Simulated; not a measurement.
# LuRu3B2 (P6/mmm): melt, quench and glass, part 3 of 4

What does a liquid and a glass of the formula of LuRu3B2 (P6/mmm) look like? Random packing, a short run at 2760 K, a quench and a relaxation.

DFT PBEsol, scalar-relativistic, plane waves, PAW. Earlier steps stand in the parts before.

## Step 13: Relaxing the quenched cell, volume free

input.yaml

```yaml
crystal:
  lattice:
    - [6.8977460255, 0.0, 0.0]
    - [0.0, 6.8977460255, 0.0]
    - [0.0, 0.0, 6.8977460255]
  atoms:
    - { symbol: B, position: [0.393294193, 0.747736369, 0.2400434928] }
    - { symbol: B, position: [0.9613860617, 0.8901788522, 0.0252227229] }
    - { symbol: B, position: [0.734939807, 0.4257115442, 0.9127518823] }
    - { symbol: B, position: [0.9546953725, 0.3723629258, 0.7692946158] }
    - { symbol: B, position: [0.2727366073, 0.8035478934, 0.8097578354] }
    - { symbol: B, position: [0.1514167633, 0.7521880198, 0.5999911087] }
    - { symbol: B, position: [0.4216865857, 0.4574410721, 0.4660281526] }
    - { symbol: B, position: [0.2301234393, 0.2850369867, 0.9898817064] }
    - { symbol: Lu, position: [0.7634114654, 0.5978569276, 0.266414433] }
    - { symbol: Lu, position: [0.7234188274, 0.0335238094, 0.3862157181] }
    - { symbol: Lu, position: [0.0681213174, 0.3168427779, 0.3999272707] }
    - { symbol: Lu, position: [0.6338122423, 0.0713289884, 0.8898685599] }
    - { symbol: Ru, position: [0.5165500025, 0.6753664815, 0.9663372027] }
    - { symbol: Ru, position: [0.2680034394, 0.4765396093, 0.7322782541] }
    - { symbol: Ru, position: [0.44326812, 0.3613597721, 0.1813803072] }
    - { symbol: Ru, position: [0.6716865324, 0.4163374246, 0.6287785955] }
    - { symbol: Ru, position: [0.0982544265, 0.8935486455, 0.3391914794] }
    - { symbol: Ru, position: [0.4526704567, 0.7731072806, 0.5507798573] }
    - { symbol: Ru, position: [0.9028722354, 0.6900997895, 0.773189562] }
    - { symbol: Ru, position: [0.9439412433, 0.2209744613, 0.0592686318] }
    - { symbol: Ru, position: [0.1498932817, 0.6069492069, 0.0715160341] }
    - { symbol: Ru, position: [0.2817051357, 0.0041307771, 0.0286876258] }
    - { symbol: Ru, position: [0.3915819144, 0.1371551198, 0.5552154622] }
    - { symbol: Ru, position: [0.0779250987, 0.0504169092, 0.7320313157] }
basis:
  ecutwfc: 420
kpoints:
  mp_grid: { grid: [1, 1, 1] }
hamiltonian:
  xc: pbesol
scf:
  occupations: { method: gaussian, width: 0.05 }
output:
  forces: true
  stress: true
  eigenvalues: true
relax:
  adjacent_minimum: "off"
  f_tol: 0.05
  max_steps: 45
  cell: { stress_tol: 0.3, fix: [shape] }
```

Launch:

```bash
$ dft run input.yaml --threads 8 --pin off --max-ram 14336MiB --backend cpu --events-out ev --progress --plain --runs-dir out
```

Standard output (excerpt; [...] marks lines left out):

```text
Warning: RAYON_NUM_THREADS=8 ignored (pool sized by the plan → 8); use --threads N
[...]
Pseudopotentials: kind: paw
Pseudopotential: B, paw, valence charge 3, recommended cutoff 420 eV (normal), B.paw
Pseudopotential: Lu, paw, valence charge 25, recommended cutoff 420 eV (normal), Lu.paw
Pseudopotential: Ru, paw, valence charge 16, recommended cutoff 420 eV (normal), Ru.paw
Functional definition: PBEsol
[...]
Crystal: 24 atoms, lattice volume = 328.187 Å³
[...]
relax step  10: F+E_penalty+E_count = -129470.03922912 eV  Δ(F+E_penalty+E_count) = -2.808e-1 eV  max|allowed force component| = 6.696e-1 eV/Å  Δτ_max = 0.1709 Å  P = +0.936 GPa  Ω = 303.658 Å³  energy of the carried Pulay correction = +1.554e-2 eV  fix = [alpha, beta, gamma, b/a, c/a]  [...]
relax step  11: F+E_penalty+E_count = -129470.44861804 eV  Δ(F+E_penalty+E_count) = -4.094e-1 eV  max|allowed force component| = 1.152e0 eV/Å  Δτ_max = 0.1961 Å  P = +1.144 GPa  Ω = 301.651 Å³  energy of the carried Pulay correction = +1.687e-2 eV  fix = [alpha, beta, gamma, b/a, c/a]  [...]
```

## Step 14: The log goes on: the quenched cell relaxed, volume free

The log, continued:

```text
relax step  12: F+E_penalty+E_count = -129470.64777046 eV  Δ(F+E_penalty+E_count) = -1.992e-1 eV  max|allowed force component| = 1.517e0 eV/Å  Δτ_max = 0.1952 Å  P = +0.614 GPa  Ω = 302.351 Å³  energy of the carried Pulay correction = +1.640e-2 eV  fix = [alpha, beta, gamma, b/a, c/a]  reactions: b/a -1.294, c/a -0.042 GPa; alpha -0.926, beta +0.208, gamma -0.585 GPa/rad  (9 SCF iters, dr2 threshold 2.40e-6 eV, accepted)
relax step  13: F+E_penalty+E_count = -129471.05464379 eV  Δ(F+E_penalty+E_count) = -4.069e-1 eV  max|allowed force component| = 8.140e-1 eV/Å  Δτ_max = 0.2000 Å  P = -0.303 GPa  Ω = 302.785 Å³  energy of the carried Pulay correction = +1.612e-2 eV  fix = [alpha, beta, gamma, b/a, c/a]  reactions: b/a -1.219, c/a -0.675 GPa; alpha -0.807, beta -0.549, gamma -0.585 GPa/rad  (8 SCF iters, dr2 threshold 2.40e-6 eV, accepted)
relax step  14: F+E_penalty+E_count = -129471.31097436 eV  Δ(F+E_penalty+E_count) = -2.563e-1 eV  max|allowed force component| = 2.885e-1 eV/Å  Δτ_max = 0.1900 Å  P = +0.171 GPa  Ω = 302.081 Å³  energy of the carried Pulay correction = +1.658e-2 eV  fix = [alpha, beta, gamma, b/a, c/a]  reactions: b/a -0.980, c/a -1.613 GPa; alpha -1.045, beta -1.077, gamma -0.753 GPa/rad  (8 SCF iters, dr2 threshold 2.40e-6 eV, accepted)
relax step  15: F+E_penalty+E_count = -129471.20761014 eV  Δ(F+E_penalty+E_count) = +1.034e-1 eV  max|allowed force component| = 1.080e0 eV/Å  Δτ_max = 0.2000 Å  P = +0.598 GPa  Ω = 302.158 Å³  energy of the carried Pulay correction = +1.653e-2 eV  fix = [alpha, beta, gamma, b/a, c/a]  (9 SCF iters, dr2 threshold 2.40e-6 eV, rejected (line search))
relax step  16: F+E_penalty+E_count = -129471.37689235 eV  Δ(F+E_penalty+E_count) = -6.592e-2 eV  max|allowed force component| = 1.548e-1 eV/Å  Δτ_max = 0.0975 Å  P = -0.493 GPa  Ω = 303.259 Å³  energy of the carried Pulay correction = +1.580e-2 eV  fix = [alpha, beta, gamma, b/a, c/a]  reactions: b/a -1.127, c/a -2.453 GPa; alpha -1.549, beta -1.400, gamma -0.885 GPa/rad  (12 SCF iters, accepted)
relax step  17: F+E_penalty+E_count = -129471.34715673 eV  Δ(F+E_penalty+E_count) = +2.974e-2 eV  max|allowed force component| = 2.963e-1 eV/Å  Δτ_max = 0.1000 Å  P = +0.463 GPa  Ω = 301.912 Å³  energy of the carried Pulay correction = +1.669e-2 eV  fix = [alpha, beta, gamma, b/a, c/a]  (9 SCF iters, dr2 threshold 1.50e-6 eV, rejected (line search))
relax step  18: F+E_penalty+E_count = -129471.39767947 eV  Δ(F+E_penalty+E_count) = -2.079e-2 eV  max|allowed force component| = 7.034e-2 eV/Å  Δτ_max = 0.0466 Å  P = +0.198 GPa  Ω = 302.209 Å³  energy of the carried Pulay correction = +1.650e-2 eV  fix = [alpha, beta, gamma, b/a, c/a]  reactions: b/a -1.134, c/a -2.648 GPa; alpha -1.765, beta -1.508, gamma -0.794 GPa/rad  (11 SCF iters, accepted)
relax step  19: F+E_penalty+E_count = -129471.39775858 eV  Δ(F+E_penalty+E_count) = -7.910e-5 eV  max|allowed force component| = 3.089e-1 eV/Å  Δτ_max = 0.0500 Å  P = -0.069 GPa  Ω = 302.371 Å³  energy of the carried Pulay correction = +1.639e-2 eV  fix = [alpha, beta, gamma, b/a, c/a]  reactions: b/a -1.265, c/a -2.821 GPa; alpha -2.175, beta -1.504, gamma -0.918 GPa/rad  (9 SCF iters, dr2 threshold 3.09e-7 eV, accepted)
relax step  20: F+E_penalty+E_count = -129471.40532198 eV  Δ(F+E_penalty+E_count) = -7.563e-3 eV  max|allowed force component| = 3.484e-2 eV/Å  Δτ_max = 0.0166 Å  P = -0.047 GPa  Ω = 302.398 Å³  energy of the carried Pulay correction = +1.637e-2 eV  fix = [alpha, beta, gamma, b/a, c/a]  reactions: b/a -1.245, c/a -2.815 GPa; alpha -1.992, beta -1.592, gamma -0.936 GPa/rad  (6 SCF iters, dr2 threshold 2.40e-6 eV, accepted)
Basis set: ecut = 420 eV, 5887 PW (Γ), exchange–correlation on 90×90×90 points (8 copies of the dense FFT grid, shifted against one another)
Initial wavefunctions: pseudopotential atomic-orbital guess (no wavefunctions were taken with the density)
iter 1 solved again at ethr=2.73e-7 eV; its pass at ethr=3.10e-3 eV (dr2=8.64e-4 eV) is discarded
SCF iter   1: F=—  HF=-129471.390954 eV  |F-HF|=—  |Δ(HF+E_count)|=         —  Δρ=1.94e-4  dr2=1.91e-5  ethr=2.73e-7  ⟨swp⟩=5.0  Hψ=1562  notcnv=0
preconditioner: auto → Resta (q_TF=auto, 2.748 Å⁻¹)  ε∞=13.2  [insulator: Δε(μ)=0.114 eV  Ē_g=8.904 eV  σ=0.050 eV  W_gap=0.89  n_scr=92 (ndim 8)  ℏωp=31.1 eV  f_vac=0.000  D(μ)=12.20/eV (n_scr^D=92)  ε∞_Penn≈13.2]
SCF iter   2: F=—  HF=-129471.390950 eV  |F-HF|=—  |Δ(HF+E_count)|=   3.78e-6  Δρ=1.05e-4  dr2=6.75e-6  ethr=6.04e-9  ⟨swp⟩=3.0  Hψ=355  notcnv=0
SCF iter   3: F=—  HF=-129471.390953 eV  |F-HF|=—  |Δ(HF+E_count)|=   2.67e-6  Δρ=4.05e-5  dr2=1.04e-6  ethr=2.14e-9  ⟨swp⟩=3.0  Hψ=420  notcnv=0
SCF iter   4: F=—  HF=-129471.390953 eV  |F-HF|=—  |Δ(HF+E_count)|=   4.86e-7  Δρ=7.81e-6  dr2=1.39e-7  ethr=3.29e-10  ⟨swp⟩=3.0  Hψ=468  notcnv=0
SCF iter   5: F=—  HF=-129471.390953 eV  |F-HF|=—  |Δ(HF+E_count)|=   1.78e-8  Δρ=2.36e-6  dr2=1.35e-8  ethr=4.40e-11  ⟨swp⟩=2.0  Hψ=336  notcnv=0
SCF iter   6: F=—  HF=-129471.390953 eV  |F-HF|=—  |Δ(HF+E_count)|=  5.24e-10  Δρ=1.78e-6  dr2=7.50e-9  ethr=2.73e-12  ⟨swp⟩=7.0  Hψ=990  notcnv=0
SCF iter   7: F=-129471.390953 eV  HF=-129471.390953 eV  |F-HF|=1.30e-9  |Δ(HF+E_count)|=   5.92e-9  Δρ=6.05e-7  dr2=1.46e-9  ethr=2.37e-12  ⟨swp⟩=6.0  Hψ=850  notcnv=0
SCF 21 converged in 7 iterations: F = -129471.390953 eV  dr2 = 1.46e-9
relax step  21: F+E_penalty+E_count = -129471.39095255 eV  Δ(F+E_penalty+E_count) = +1.437e-2 eV  max|allowed force component| = 3.522e-2 eV/Å  Δτ_max = 0.0000 Å  P = -0.058 GPa  Ω = 302.398 Å³  fix = [alpha, beta, gamma, b/a, c/a]  reactions: b/a -1.246, c/a -2.814 GPa; alpha -1.992, beta -1.591, gamma -0.935 GPa/rad  stress off target by 5.81e-2 GPa on what of the cell is left free  SCF on the basis re-selected at this cell (its energy is not comparable with the rows above)  (7 SCF iters)
basis re-selected at this cell: Δ(F+E_penalty+E_count) = +1.437e-2 eV, ΔP = -0.011 GPa vs the last step (what re-selecting the basis moved, of the pressure what is left beyond the Pulay correction that the steps carried, after the strain that the cell walked since its last selection, with what the two solves' SCF thresholds leave and, on support functions, any second-order correction that the steps lacked; it is no measure of the basis error at this ecutwfc). The dense FFT grid was sized anew with the basis: this SCF ran on 45×45×45 points, the steps before it on 48×48×48, so part of this shift can come from that change (see relax.cell in the input reference). This SCF's stress stands 5.81e-2 GPa from its target on what of the cell is left free (relax.cell.stress_tol is 3.00e-1 GPa) and its largest allowed force component is 3.52e-2 eV/Å (relax.f_tol is 5.00e-2 eV/Å): within both
SCF converged after 7 iterations
Free energy (F): -129471.390953 eV
Harris-Foulkes:  -129471.390953 eV  (|F-HF|=1.30e-9)
Internal energy: -129471.375690 eV  (E = F + TS)
E sigma→0 (E₀):  -129471.383321 eV
Entropy (-TS):   -0.015263 eV (-0.636 meV/atom)
Fermi energy:    19.590857 eV
--- Per-component energies (eV) ---
  E_band       = -364.650535
  E_kinetic    = 8269.233353
  E_local      = -42383.199187  (includes V_loc(G=0)·N_el)
  E_nonlocal   = 6565.069746
  E_hartree    = 16356.002064
  E_xc         = -3410.676249
  E_vxc        = -4219.358843  (∫ρ·V_xc dr)
  E_paw        = -70425.647507  (= ΣΔE_a)
  E_vpaw       = -1308.396839  (= ΣTr[D̂ρ^β])
  E_aug_tail   = -0.002213  (compensation charges beyond the density's cutoff)
  E_ewald      = -44450.081607
  E_core_change = 7.925910  (= ΣΔE_core)
  E_smearing   = -0.015263  (= −TS)
  E_closure    = 0.000000  (closes the sum)
  Σ components = -129471.390953   (vs F -129471.390953, Δ=0.00e0)
--- Forces (eV/Å), atoms counted from 1 ---
  atom   1  B     -0.00591474    -0.00501625     0.00400813
  atom   2  B      0.00497788     0.00392272    -0.00849591
  atom   3  B     -0.00627133    -0.01031502    -0.01062953
  atom   4  B     -0.02231289    -0.01993923     0.01074869
  atom   5  B      0.02065806     0.00261064    -0.01077872
  atom   6  B     -0.01406154     0.01722942    -0.00164901
  atom   7  B     -0.01588369     0.03521696    -0.00772616
  atom   8  B      0.02469334    -0.01657496     0.00055391
  atom   9  Lu     0.00774409    -0.00767322    -0.00951939
  atom  10  Lu    -0.01577100     0.00612734     0.00813783
  atom  11  Lu    -0.03401209     0.01000473    -0.01190840
  atom  12  Lu    -0.00981347     0.00323638    -0.01702464
  atom  13  Ru    -0.00925945     0.02515145     0.02256346
  atom  14  Ru     0.03309144    -0.01932216    -0.00592758
  atom  15  Ru     0.03246521    -0.03038642    -0.01255730
  atom  16  Ru    -0.01390206     0.00579124     0.01816749
  atom  17  Ru     0.02550254     0.00180743     0.01766949
  atom  18  Ru    -0.00325210    -0.01055962     0.02139782
  atom  19  Ru     0.01888166     0.00130647     0.02494777
  atom  20  Ru     0.00503940    -0.00984054    -0.00284809
  atom  21  Ru     0.00992338     0.00673822     0.00556402
  atom  22  Ru    -0.01308595     0.01654165    -0.02054667
  atom  23  Ru    -0.01067801     0.01228380     0.01651000
  atom  24  Ru    -0.00876599    -0.01835386    -0.03066714
  max |Σ_I F_I| component: 1.28e-5 eV/Å
--- Stress (GPa, compression-positive) ---
        4.002269       0.934749       1.591255
        0.934749      -1.304085       1.991938
        1.591255       1.991938      -2.872569
  P = ⅓ Tr σ = -0.0581 GPa (-0.581 kbar)
--- Band table (eV) ---
  k-point 0: bands = ["-53.3647", "-53.1772", "-53.0848", "-53.0648", "-53.0523", "-53.0003", "-52.8430", "-52.7369", "-52.7233", "-52.6971", "-52.6437", "-52.6220", "-35.7356", "-35.5184", "-35.3883", "-35.2065", "-23.6847", "-23.4907", "-23.4500", "-23.4188", "-23.4163", "-23.3377", "-23.2815", "-23.2449", "-23.2221", "-23.1954", "-23.1647", "-23.1257", "-23.0933", "-23.0523", "-23.0403", "-23.0130", "-22.9812", "-22.9615", "-22.9526", "-22.9474", "-22.9245", "-22.8624", "-22.8402", "-22.8316", "-22.8283", "-22.7971", "-22.7521", "-22.7361", "-22.7202", "-22.7022", "-22.6802", "-22.6411", "-22.5609", "-22.5412", "-22.4746", "-22.4518", "-6.9029", "-6.5892", "-6.5109", "-6.4725", "-6.3148", "-6.2908", "-6.1295", "-6.1108", "-6.0977", "-6.0499", "-5.9974", "-5.9890", "8.4884", "10.1339", "10.8931", "11.2995", "11.4197", "12.0535", "12.1557", "12.8570", "13.6314", "13.7070", "13.8466", "13.8863", "14.2752", "14.3471", "14.3528", "14.5021", "14.6794", "14.9218", "14.9953", "15.1043", "15.2180", "15.2679", "15.3053", "15.3630", "15.3890", "15.4029", "15.4060", "15.4308", "15.4558", "15.4663", "15.4959", "15.5154", "15.5440", "15.5640", "15.5699", "15.5973", "15.6138", "15.6191", "15.6559", "15.6799", "15.6909", "15.7077", "15.7275", "15.7440", "15.7476", "15.7816", "15.7986", "15.8118", "15.8407", "15.8544", "15.9017", "15.9045", "15.9350", "15.9506", "16.0415", "16.0769", "16.1470", "16.1626", "16.2516", "16.3571", "16.4378", "16.6180", "16.6421", "16.6696", "16.7133", "16.8689", "16.9266", "17.0144", "17.1014", "17.1598", "17.2250", "17.4425", "17.4955", "17.5258", "17.5983", "17.6384", "17.7174", "17.8454", "17.9991", "18.1359", "18.2330", "18.2780", "18.3236", "18.3884", "18.5574", "18.5978", "18.7612", "18.8129", "18.9492", "18.9626", "19.0154", "19.2975", "19.3724", "19.5337", "19.6480", "19.9173", "20.0005", "20.1038", "20.1961", "20.3147", "20.4232", "20.6717", "21.0120", "21.1168", "21.2530", "21.5104", "21.6098", "21.9389", "22.0474", "22.2202", "22.3669", "22.5851", "22.6827", "22.7940", "22.8869", "23.1360", "23.2849", "23.6516", "23.9866", "24.0765", "24.4189", "24.5409", "24.7732", "24.8504", "25.0564", "25.1069"]
--- Relaxed structure (20 steps of the walk, 18 accepted, 1 SCFs on fresh bases) ---
  F+E_penalty+E_count = -129471.39095255 eV   max|allowed force component| = 3.522e-2 eV/Å   (the final SCF, on the basis selected at the relaxed cell)
  cell:  # Å, volume = 302.3979 Å³
    - [6.712118407507888, 3.274185021122845e-111, -1.8446219841295493e-111]
    - [3.274185021122845e-111, 6.712118407507888, -2.792894210113952e-111]
    - [-1.8446219841295493e-111, -2.792894210113952e-111, 6.712118407507888]
  atoms:
    - { symbol: B, position: [0.41845424440114815, 0.8089947951461972, 0.27596297973957906] }
    - { symbol: B, position: [0.9378585538990408, 0.9087473954088655, -0.005065223402486052] }
    - { symbol: B, position: [0.6916202996407893, 0.4766560012417526, 0.910298861941955] }
    - { symbol: B, position: [1.0132537451393435, 0.41868896787139703, 0.7812249102999211] }
    - { symbol: B, position: [0.2823562135615622, 0.8626438330851122, 0.8064433185739859] }
    - { symbol: B, position: [0.15934793351042864, 0.6581681773522743, 0.6720361095342491] }
    - { symbol: B, position: [0.4642383539978286, 0.4213018116178206, 0.44482607635235755] }
    - { symbol: B, position: [0.19300358044399102, 0.31166634588826975, 1.031596328486624] }
    - { symbol: Lu, position: [0.7606244987377926, 0.6182333333016793, 0.2695840033255369] }
    - { symbol: Lu, position: [0.7491914624938806, 0.03768881383702353, 0.34872025024536646] }
    - { symbol: Lu, position: [0.10654074540809176, 0.38048650963817443, 0.3987115230781945] }
    - { symbol: Lu, position: [0.6081143553905313, 0.04619323256386275, 0.8511789621496413] }
    - { symbol: Ru, position: [0.48281475295699244, 0.6940959470183727, 0.9936663829803809] }
    - { symbol: Ru, position: [0.34708982194563726, 0.39089432079835573, 0.7578491067771463] }
    - { symbol: Ru, position: [0.48632443230641115, 0.3299657425663618, 0.15454787823345773] }
    - { symbol: Ru, position: [0.7166376059110896, 0.36289005618628295, 0.6179520098589276] }
    - { symbol: Ru, position: [0.10803518101219335, 0.8170795793562959, 0.39409619054104345] }
    - { symbol: Ru, position: [0.4610315457403201, 0.7225339991557364, 0.581520283398326] }
    - { symbol: Ru, position: [0.8469076747840829, 0.7219737586097085, 0.740161007851227] }
    - { symbol: Ru, position: [0.8885952531744226, 0.2595766760134956, 0.03879893777293371] }
    - { symbol: Ru, position: [0.11986122933698307, 0.614371329575116, 0.01644154870861076] }
    - { symbol: Ru, position: [0.22856246343481426, 0.013444406019707396, 0.07629142847374447] }
    - { symbol: Ru, position: [0.3800938099431476, 0.09941238488339783, 0.49615926812617495] }
    - { symbol: Ru, position: [0.05683681182947785, 0.08403422676474155, 0.7210496833531035] }
```

Wall time 39 s (8 threads of Arm Neoverse V1, shared host); peak memory 0.48 GiB.

Step by step:

```tsv
step	energy from step 1 (eV/cell)	largest force component (eV/Å)	pressure (GPa)	volume (Å³)
1	0.0000	2.6413	-6.98	328.19
2	-1.6799	1.1081	1.37	311.97
3	-2.2946	0.5606	1.58	308.88
4	-2.5532	0.6073	0.00	309.73
5	-2.7262	0.5603	-0.16	309.22
6	-2.8537	1.0003	0.14	307.85
7	-3.0207	0.5003	-0.46	308.78
8	-3.0567	0.7439	-0.61	307.50
9	-3.2022	0.4111	0.24	306.16
10	-3.4830	0.6696	0.94	303.66
11	-3.8924	1.1517	1.14	301.65
12	-4.0916	1.5166	0.61	302.35
13	-4.4984	0.8140	-0.30	302.79
14	-4.7548	0.2885	0.17	302.08
15x	-4.6514	1.0796	0.60	302.16
16	-4.8207	0.1548	-0.49	303.26
17x	-4.7910	0.2963	0.46	301.91
18	-4.8415	0.0703	0.20	302.21
19	-4.8416	0.3089	-0.07	302.37
20	-4.8491	0.0348	-0.05	302.40
21	-4.8348	0.0352	-0.06	302.40
```

Step 1 is the start. Step 21 repeats the geometry before on a plane-wave basis chosen anew for that cell, so the energy can jump there without any move; the table keeps such jumps. 2 steps were tried and not accepted (marked x).

| input's cell | before | after | change |
| --- | --- | --- | --- |
| a (Å) | 6.898 | 6.712 | -2.7 % |
| b (Å) | 6.898 | 6.712 | -2.7 % |
| c (Å) | 6.898 | 6.712 | -2.7 % |
| volume (Å³/atom) | 13.67 | 12.60 | -7.9 % |

The largest move, 0.80 Å, apart from the change of the cell, is shared by several atoms, Ru14 among them.

(Continued in part 4 of 4.)
